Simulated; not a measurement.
# EuCl2 (Pnma): which magnetic order lies lowest, part 4 of 4

Which of a few magnetic orders of EuCl2 (Pnma) is lowest at one geometry?

DFT PBE+U (U_eff = 6 eV on Eu 4f), scalar-relativistic, plane waves, PAW. Earlier steps stand in the parts before.

## (5) Antiferromagnetic, in the cell as typed

Input file input.yaml:

```yaml
crystal:
  lattice:
    - [7.5803086194, 0.0, 0.0]
    - [0.0, 4.6048045549, 0.0]
    - [0.0, 0.0, 9.112738062]
  atoms:
    - { symbol: Eu, position: [0.2435137931, 0.25, 0.8952877954], spin: 7.0 }
    - { symbol: Eu, position: [0.7564862069, 0.75, 0.1047122046], spin: 7.0 }
    - { symbol: Eu, position: [0.7435137931, 0.25, 0.6047122046], spin: -7.0 }
    - { symbol: Eu, position: [0.2564862069, 0.75, 0.3952877954], spin: -7.0 }
    - { symbol: Cl, position: [0.0138126304, 0.25, 0.1598355479] }
    - { symbol: Cl, position: [0.9861873696, 0.75, 0.8401644521] }
    - { symbol: Cl, position: [0.5138126304, 0.25, 0.3401644521] }
    - { symbol: Cl, position: [0.4861873696, 0.75, 0.6598355479] }
    - { symbol: Cl, position: [0.3594714184, 0.75, 0.0796265347] }
    - { symbol: Cl, position: [0.6405285816, 0.25, 0.9203734653] }
    - { symbol: Cl, position: [0.8594714184, 0.75, 0.4203734653] }
    - { symbol: Cl, position: [0.1405285816, 0.25, 0.5796265347] }
basis:
  ecutwfc: 420
  ecutrho_ratio: 4
kpoints:
  mp_grid: { grid: [4, 4, 2] }
hamiltonian:
  xc: pbe
  hubbard: { sites: [{ species: Eu, l: f, u_eff: 6.0 }] }
scf:
  occupations: { method: gaussian, width: 0.05 }
  lower_state_search: "off"
output:
  forces: true
  stress: true
  eigenvalues: true
  populations: true
  hubbard: { sites: [{ species: Eu, l: f }] }
magnetization:
  spin_polarized: true
checkpoint:
  read: start.run
  write: ck
  compress: false
  write_wavefunctions: false
  write_every: 100000
```

start.run holds the state that an earlier run reached from these same starting moments.

Launch:

```bash
> dft run input.yaml --threads 8 --pin off --max-ram 22528MiB --backend cpu --events-out ev --progress --plain --runs-dir out
```

The program printed:

```text
Warning: RAYON_NUM_THREADS=8 ignored (pool sized by the plan → 8); use --threads N
Eu: projections on atomic orbitals take those of the free atom [Kr 4d10] 4f7 5s2 5p6 5d0 6s2, of charge +0.00 (hamiltonian.pseudopotentials.projection_atoms); the dataset's partial waves leave at most 1.0e-3 of an orbital's norm unspanned inside its sphere
Cl: projections on atomic orbitals take those of the free atom [Ne] 3s2 3p5, of charge +0.00 (hamiltonian.pseudopotentials.projection_atoms); the dataset's partial waves leave at most 2.1e-7 of an orbital's norm unspanned inside its sphere
Engine: dft, x86_64-unknown-linux-gnu
Pseudopotentials: kind: paw
Pseudopotential: Eu, paw, valence charge 17, recommended cutoff 420 eV (normal), Eu.paw
Pseudopotential: Cl, paw, valence charge 7, recommended cutoff 420 eV (normal), Cl.paw
Functional definition: PBE
  parameter kappa = 0.804
  parameter beta = 0.06672455060314922
  exchange = pbe_x(kappa = kappa, mu = beta*pi^2/3)
  correlation = pbe_c(beta = beta)
Crystal: 12 atoms, lattice volume = 318.088 Å³
Basis set: ecut = 420 eV, 6217 PW (Γ), exchange–correlation on 108×64×128 points (8 copies of the dense FFT grid, shifted against one another)
Bands: 92, of which v1, the nominal top of the filled ones, is band 62 counted from 1 (61 counted from 0)
Symmetry: 4 space group operations
Space group: P21/m (ITA 11), of the structure as read, at distance tolerance 6.8e-5 Å
Magnetic group: BNS 62.448 (UNI 546), of the structure as read, at distance tolerance 6.8e-5 Å
k-points: 18 of 32
Non-local potential: Eu, projectors of the file, l = 0: 3, l = 1: 2, l = 2: 2, l = 3: 3
Non-local potential: Cl, projectors of the file, l = 0: 2, l = 1: 2, l = 2: 2
PAW form: soft (Blöchl's): semilocal exchange-correlation on the pseudo side does not see the compensation charge
PAW one-centre angular grid: Eu, 590 points (default); XC on 64 Gauss nodes
PAW one-centre angular grid: Cl, 110 points (default); XC on 64 Gauss nodes
Initial density: read from a saved state, or passed on in memory by an earlier SCF of this step, an earlier step, the calling program or the single point that the run made first
Starting moments: Σ|m| = 28 μB on 4 of 12 sites; this step starts from the density that it was given
Initial wavefunctions: pseudopotential atomic-orbital guess
Functional: x = pbe(κ = 0.804, μ = 0.2195149727645171), c = pbe(β = 0.06672455060314922)
iter 1 solved again at ethr=9.42e-8 eV; its pass at ethr=3.10e-3 eV (dr2=1.17e-4 eV) is discarded
SCF iter   1: F=—  HF=-43729.975961 eV  |F-HF|=—  |Δ(HF+E_count)|=         —  Δρ=5.93e-6 (↑5.93e-6 ↓5.93e-6)  dr2=4.42e-7  dr2_m=8.67e-9  M=0.000 μB ∫|m|=28.331 μB  β_m=0.30  ethr=9.42e-8  ⟨swp⟩=8.2  Hψ=25632  notcnv=0  defer=5
preconditioner: auto → Resta (q_TF=auto, 2.332 Å⁻¹)  ε∞=3.9  [insulator: Δε(μ)=4.108 eV  Ē_g=13.181 eV  σ=0.050 eV  W_gap=1.00  n_scr=72 (ndim 8)  ℏωp=22.4 eV  f_vac=0.014  D(μ)=0.00/eV (n_scr^D=0)  ε∞_Penn≈3.9]
spin=Collinear: Resta preconditioning applied to the charge; magnetization (m = ρ↑ − ρ↓) channel mixes plain (no charge-response kernel on spin).
SCF iter   2: F=—  HF=-43729.976356 eV  |F-HF|=—  |Δ(HF+E_count)|=   3.95e-4  Δρ=3.97e-6 (↑3.97e-6 ↓3.97e-6)  dr2=1.82e-7  dr2_m=4.72e-9  M=0.000 μB ∫|m|=28.331 μB  β_m=0.56  ethr=3.56e-10  ⟨swp⟩=2.5  Hψ=5454  notcnv=0  defer=5
iter 3 met the thresholds in force, and the SCF goes on: an eigenvalue changes by 0.055 meV, over its tolerance of 0.053 meV (output.eigenvalues, Limitations)
SCF iter   3: F=-43729.976356 eV  HF=-43729.976356 eV  |F-HF|=3.01e-9  |Δ(HF+E_count)|=   7.52e-9  Δρ=8.45e-7 (↑8.45e-7 ↓8.42e-7)  dr2=8.45e-9  dr2_m=2.62e-10  M=0.000 μB ∫|m|=28.331 μB  β_m=0.63  ethr=8.06e-11  ⟨swp⟩=13.7  Hψ=16632  notcnv=0
SCF iter   4: F=-43729.976356 eV  HF=-43729.976356 eV  |F-HF|=4.95e-10  |Δ(HF+E_count)|=   3.67e-9  Δρ=3.21e-7 (↑3.21e-7 ↓3.21e-7)  dr2=1.33e-9  dr2_m=4.25e-11  M=0.000 μB ∫|m|=28.331 μB  ethr=6.81e-12  ⟨swp⟩=1.8  Hψ=8009  notcnv=0
SCF 1 converged in 4 iterations: F = -43729.976356 eV  dr2 = 1.33e-9
SCF converged after 4 iterations
an eigenvalue changed by more than its tolerance at an iteration that met the thresholds in force, so the SCF went on 1 time: the last check found none over its tolerance
Magnetization: 0.0000 μB (62.0000 up, 62.0000 down)
Absolute magnetization: 28.3313 μB (∫|ρ↑−ρ↓|, with the PAW one-centre terms)
Spin contamination: 14.0260 ħ² per cell (⟨S²⟩ above its minimum at these occupations)
Per-site moments (μB) at R_I (Å): [(6.889642347552287, 1.226695795146504), (6.889642347552288, 1.2266957951465038), (-6.889642356845338, 1.226695795146504), (-6.889642356845334, 1.226695795146504), (-0.013541359511835173, 1.226695795146504), (-0.013541359511835181, 1.2266957951465038), (0.013541371202142662, 1.226695795146504), (0.01354137120214262, 1.226695795146504), (-0.009385998725993352, 1.2294923978389802), (-0.009385998725991206, 1.2294923978389798), (0.009386008610687767, 1.2294923978389802), (0.009386008610686948, 1.2294923978389805)]
Free energy (F): -43729.976356 eV
Harris-Foulkes:  -43729.976356 eV  (|F-HF|=4.95e-10)
Internal energy: -43729.976356 eV  (E = F + TS)
E sigma→0 (E₀):  -43729.976356 eV
Fermi energy:    7.942147 eV
--- Per-component energies (eV) ---
  E_band       = -302.318290
  E_kinetic    = 2682.694811
  E_local      = -10443.931987  (includes V_loc(G=0)·N_el)
  E_nonlocal   = 2165.448200
  E_hartree    = 4028.494479
  E_xc         = -1562.994893
  E_vxc        = -1783.938971  (∫ρ·V_xc dr)
  E_hubbard    = 0.250647  (on-site DFT+U / exact-exchange correction)
  E_vhub       = -83.565607  (the Hubbard potential's part of the band-sum identity)
  E_paw        = -30849.878831  (= ΣΔE_a)
  E_vpaw       = -896.013195  (= ΣTr[D̂ρ^β])
  E_aug_tail   = 0.000722  (compensation charges beyond the density's cutoff)
  E_ewald      = -9750.059504
  E_smearing   = -0.000000  (= −TS)
  E_closure    = 0.000000  (closes the sum)
  Σ components = -43729.976356   (vs F -43729.976356, Δ=0.00e0)
--- Forces (eV/Å), atoms counted from 1 ---
  atom   1  Eu     0.00357729    -0.00000000     0.00174578
  atom   2  Eu    -0.00357729     0.00000000    -0.00174578
  atom   3  Eu     0.00357721    -0.00000000    -0.00174654
  atom   4  Eu    -0.00357721     0.00000000     0.00174654
  atom   5  Cl    -0.00462521    -0.00000000     0.00531200
  atom   6  Cl     0.00462521     0.00000000    -0.00531200
  atom   7  Cl    -0.00462515    -0.00000000    -0.00531194
  atom   8  Cl     0.00462515     0.00000000     0.00531194
  atom   9  Cl     0.00277259    -0.00000000     0.00186752
  atom  10  Cl    -0.00277259     0.00000000    -0.00186752
  atom  11  Cl     0.00277254    -0.00000000    -0.00186754
  atom  12  Cl    -0.00277254     0.00000000     0.00186754
  max |Σ_I F_I| component: 8.67e-19 eV/Å
--- Stress (GPa, compression-positive) ---
       -0.024995       0.000000      -0.000000
        0.000000       0.017007       0.000000
       -0.000000       0.000000       0.003873
  P = ⅓ Tr σ = -0.0014 GPa (-0.014 kbar)
--- Band table (eV; the first three rows and the last of 36) ---
  k-point 0 ↑: bands = ["-32.9442", "-32.9427", "-29.7918", "-29.7894", "-11.9359", "-11.8805", "-11.8784", "-11.8176", "-11.8112", "-11.7969", "-9.8197", "-9.6839", "-9.6571", "-9.4945", "-9.4704", "-9.4478", "-8.4729", "-7.9741", "-7.8707", "-7.7600", "-7.7149", "-7.6894", "-7.6519", "-7.4917", "2.5315", "2.5379", "2.6225", "2.7526", "3.0310", "3.0445", "3.0922", "3.1233", "3.2276", "3.2427", "3.3696", "3.5387", "3.5733", "3.8425", "3.8985", "3.9036", "3.9312", "3.9988", "4.1159", "4.3421", "4.4570", "4.6176", "4.6793", "4.7249", "5.6280", "5.6530", "5.6577", "5.6629", "5.6664", "5.6706", "5.7058", "5.7111", "5.7282", "5.7493", "5.7599", "5.7691", "5.7940", "5.8369", "9.9962", "10.0489", "10.3677", "10.5051", "10.9130", "11.1001", "11.1840", "11.5453", "11.6742", "11.8044", "11.9223", "11.9616", "12.2101", "12.2436", "12.2706", "12.3367", "12.3558", "12.7446", "12.8487", "13.1840", "13.4054", "13.4366", "13.5907", "13.5999", "14.6277", "14.7044", "15.3277", "15.4963", "15.5176", "15.5642"]
  k-point 1 ↑: bands = ["-32.9442", "-32.9427", "-29.7918", "-29.7895", "-11.9349", "-11.8801", "-11.8769", "-11.8179", "-11.8112", "-11.7969", "-9.8258", "-9.7114", "-9.6604", "-9.4935", "-9.4704", "-9.4478", "-8.2235", "-8.1833", "-7.8844", "-7.8140", "-7.6817", "-7.6697", "-7.6438", "-7.4945", "2.3688", "2.4158", "2.7343", "2.7537", "3.0224", "3.1025", "3.1243", "3.1852", "3.3767", "3.3951", "3.4115", "3.4382", "3.7122", "3.7559", "3.8835", "3.9599", "3.9677", "3.9864", "4.2188", "4.2560", "4.4195", "4.4778", "4.5482", "4.5764", "5.6313", "5.6441", "5.6557", "5.6565", "5.6756", "5.6811", "5.7175", "5.7302", "5.7377", "5.7379", "5.7478", "5.7672", "5.7904", "5.8344", "10.3991", "10.4477", "10.5526", "10.7329", "10.8139", "10.9863", "11.0190", "11.2250", "11.2661", "11.3158", "11.8977", "11.9469", "12.1239", "12.4095", "12.4687", "12.4912", "12.6126", "12.6742", "12.7291", "12.9540", "13.1344", "13.3152", "13.4092", "13.6402", "14.8481", "14.9090", "15.0656", "15.2448", "15.5233", "15.7316"]
  k-point 2 ↑: bands = ["-32.9433", "-32.9424", "-29.7905", "-29.7887", "-11.9051", "-11.8927", "-11.8739", "-11.8636", "-11.8327", "-11.8187", "-9.7567", "-9.6936", "-9.6517", "-9.6283", "-9.5340", "-9.4883", "-8.2324", "-7.9213", "-7.8008", "-7.7924", "-7.7278", "-7.7104", "-7.6349", "-7.5866", "2.3407", "2.5541", "2.6157", "2.6868", "2.7457", "2.9534", "2.9823", "3.1492", "3.2116", "3.3663", "3.4962", "3.5085", "3.6731", "3.9328", "3.9477", "4.0968", "4.1561", "4.1665", "4.2083", "4.2781", "4.3330", "4.4162", "4.4237", "4.5170", "5.6278", "5.6353", "5.6528", "5.6627", "5.6663", "5.6759", "5.6921", "5.6983", "5.7258", "5.7348", "5.7483", "5.7540", "5.7825", "5.8209", "10.3240", "10.6318", "10.7364", "11.0131", "11.0211", "11.4033", "11.4042", "11.6659", "11.6984", "11.8013", "11.9970", "12.0281", "12.2323", "12.2757", "12.3538", "12.4066", "12.6403", "12.7861", "12.9513", "13.2034", "13.3760", "13.4775", "13.6333", "14.2101", "14.4607", "15.1298", "15.1816", "15.2650", "15.6758", "15.7860"]
  k-point 17 ↓: bands = ["-32.9422", "-32.9422", "-29.7886", "-29.7886", "-11.9511", "-11.9511", "-11.8495", "-11.8495", "-11.8244", "-11.8244", "-9.8406", "-9.8406", "-9.5856", "-9.5856", "-9.4916", "-9.4916", "-7.9487", "-7.9487", "-7.8828", "-7.8828", "-7.7395", "-7.7395", "-7.5677", "-7.5677", "2.3632", "2.3632", "2.4168", "2.4168", "2.8141", "2.8141", "2.8588", "2.8588", "3.4159", "3.4159", "3.4438", "3.4438", "4.0216", "4.0216", "4.0687", "4.0687", "4.1530", "4.1530", "4.2415", "4.2415", "4.4433", "4.4433", "4.5319", "4.5319", "5.6228", "5.6228", "5.6500", "5.6500", "5.6598", "5.6598", "5.6754", "5.6754", "5.7055", "5.7055", "5.7599", "5.7599", "5.7994", "5.7994", "10.8830", "10.8830", "11.3285", "11.3285", "11.4430", "11.4430", "11.6523", "11.6523", "11.9446", "11.9446", "12.1766", "12.1766", "12.5153", "12.5153", "12.8462", "12.8462", "12.9802", "12.9802", "13.1406", "13.1406", "13.5811", "13.5811", "13.8056", "13.8056", "14.3825", "14.3825", "14.5898", "14.5898", "15.6028", "15.6028"]
Occupation matrices written to <dir>
--- Löwdin populations: 12 sites ---
  site symbol       q [e]    m [muB]
     0     Eu     16.4263     7.0391
     1     Eu     16.4263     7.0391
     2     Eu     16.4263    -7.0391
     3     Eu     16.4263    -7.0391
     4     Cl      7.2922    -0.0162
     5     Cl      7.2922    -0.0162
     6     Cl      7.2922     0.0162
     7     Cl      7.2922     0.0162
     8     Cl      7.2348    -0.0116
     9     Cl      7.2348    -0.0116
    10     Cl      7.2348     0.0116
    11     Cl      7.2348     0.0116
  spilling = 0.001508 (of n_electrons = 124.000000)
--- Occupation matrices: 4 shells (run DFT+U table (all-electron-ortho-atomic); ε = 2.92e-5) ---
  Eu0 f_4F: site group Cs (m)
  Eu0 f_4F up     Tr n = 6.9923  λ = 0.998 0.999 0.999 0.999 0.999 0.999 0.999  [xz2 0.60 A'(1.00) | z3 0.40 A'(1.00) | x(x2-3y2) 0.61 A'(1.00) | yz2 0.64 A''(1.00) | xyz 0.52 A''(1.00) | z(x2-y2) 0.45 A'(1.00) | xyz 0.38 A''(1.00)]
  Eu0 f_4F dn     Tr n = 0.0133  λ = 0.001 0.001 0.002 0.002 0.002 0.003 0.003  [2× y(3x2-y2) 0.29 A'(0.50) | x(x2-3y2) 0.49 A'(1.00) | yz2 0.49 A''(1.00) | xyz 0.88 A''(1.00) | xz2 0.78 A'(1.00) | x(x2-3y2) 0.50 A'(1.00)]
  Eu1 f_4F: site group Cs (m)
  Eu1 f_4F up     Tr n = 6.9923  λ = 0.998 0.999 0.999 0.999 0.999 0.999 0.999  [xz2 0.60 A'(1.00) | z3 0.40 A'(1.00) | x(x2-3y2) 0.61 A'(1.00) | yz2 0.64 A''(1.00) | xyz 0.52 A''(1.00) | z(x2-y2) 0.45 A'(1.00) | xyz 0.38 A''(1.00)]
  Eu1 f_4F dn     Tr n = 0.0133  λ = 0.001 0.001 0.002 0.002 0.002 0.003 0.003  [2× y(3x2-y2) 0.29 A'(0.50) | x(x2-3y2) 0.49 A'(1.00) | yz2 0.49 A''(1.00) | xyz 0.88 A''(1.00) | xz2 0.78 A'(1.00) | x(x2-3y2) 0.50 A'(1.00)]
  Eu2 f_4F: site group Cs (m)
  Eu2 f_4F up     Tr n = 0.0133  λ = 0.001 0.001 0.002 0.002 0.002 0.003 0.003  [2× y(3x2-y2) 0.29 A'(0.50) | x(x2-3y2) 0.49 A'(1.00) | yz2 0.49 A''(1.00) | xyz 0.88 A''(1.00) | xz2 0.78 A'(1.00) | x(x2-3y2) 0.50 A'(1.00)]
  Eu2 f_4F dn     Tr n = 6.9923  λ = 0.998 0.999 0.999 0.999 0.999 0.999 0.999  [xz2 0.60 A'(1.00) | z3 0.40 A'(1.00) | x(x2-3y2) 0.61 A'(1.00) | yz2 0.64 A''(1.00) | xyz 0.52 A''(1.00) | z(x2-y2) 0.45 A'(1.00) | xyz 0.38 A''(1.00)]
  Eu3 f_4F: site group Cs (m)
  Eu3 f_4F up     Tr n = 0.0133  λ = 0.001 0.001 0.002 0.002 0.002 0.003 0.003  [2× y(3x2-y2) 0.29 A'(0.50) | x(x2-3y2) 0.49 A'(1.00) | yz2 0.49 A''(1.00) | xyz 0.88 A''(1.00) | xz2 0.78 A'(1.00) | x(x2-3y2) 0.50 A'(1.00)]
  Eu3 f_4F dn     Tr n = 6.9923  λ = 0.998 0.999 0.999 0.999 0.999 0.999 0.999  [xz2 0.60 A'(1.00) | z3 0.40 A'(1.00) | x(x2-3y2) 0.61 A'(1.00) | yz2 0.64 A''(1.00) | xyz 0.52 A''(1.00) | z(x2-y2) 0.45 A'(1.00) | xyz 0.38 A''(1.00)]
  Tr n, λ and their labels are of the run-group-symmetrised matrices; stabiliser: 8 of 16 elements of G0×{1,Θ} (closed), max defect 2.7e-10 at τ = 6.2e-6
```

Wall time 14 s (8 threads of Intel Xeon at 2.70GHz, shared host); peak memory 2.2 GiB.

Read off: volume 26.507 Å³/atom, pressure 0.00 GPa, mesh gap 4.11 eV, moments in the atoms' spheres Eu 6.89, -6.89 μB.

In this order, neighbours among magnetic atoms: 6 of 12 parallel, 0 of 4 parallel (shell by shell, nearest first).

## (6) The orders side by side

Orders of one name are numbered as they were run above.

```csv
order,above the lowest (meV/atom),largest moment (μB),pressure (GPa),gap on the mesh (eV),order kept
ferromagnetic,0.0,6.89,0.0,3.86,yes
"antiferromagnetic, in the cell as typed (1)",0.1,6.89,0.0,4.16,yes
"antiferromagnetic, in the cell as typed (2)",0.2,6.89,0.0,4.11,yes
```

The first row is the run of the earlier session that started with parallel moments (-3644.1649 eV/atom).

## (7) Outcome

This closing draws on all 4 parts.

| quantity | value |
| --- | --- |
| orders tried | 3 |
| lowest | ferromagnetic |
| largest moment there | 6.89 μB |
| next above it | antiferromagnetic, in the cell as typed (1), 0.1 meV/atom |

In words: Of the orders that kept their pattern, the lowest is: ferromagnetic. The next lies 0.1 meV/atom higher, too close to settle here. Only these orders were tried, at zero temperature; the one found in experiment may not be among them. With a Hubbard U or exact exchange the result depends on the state in which the open shell ends, and a lower one can't be excluded. Spin–orbit coupling is left out, though the cell holds Eu; it splits the 4f levels.
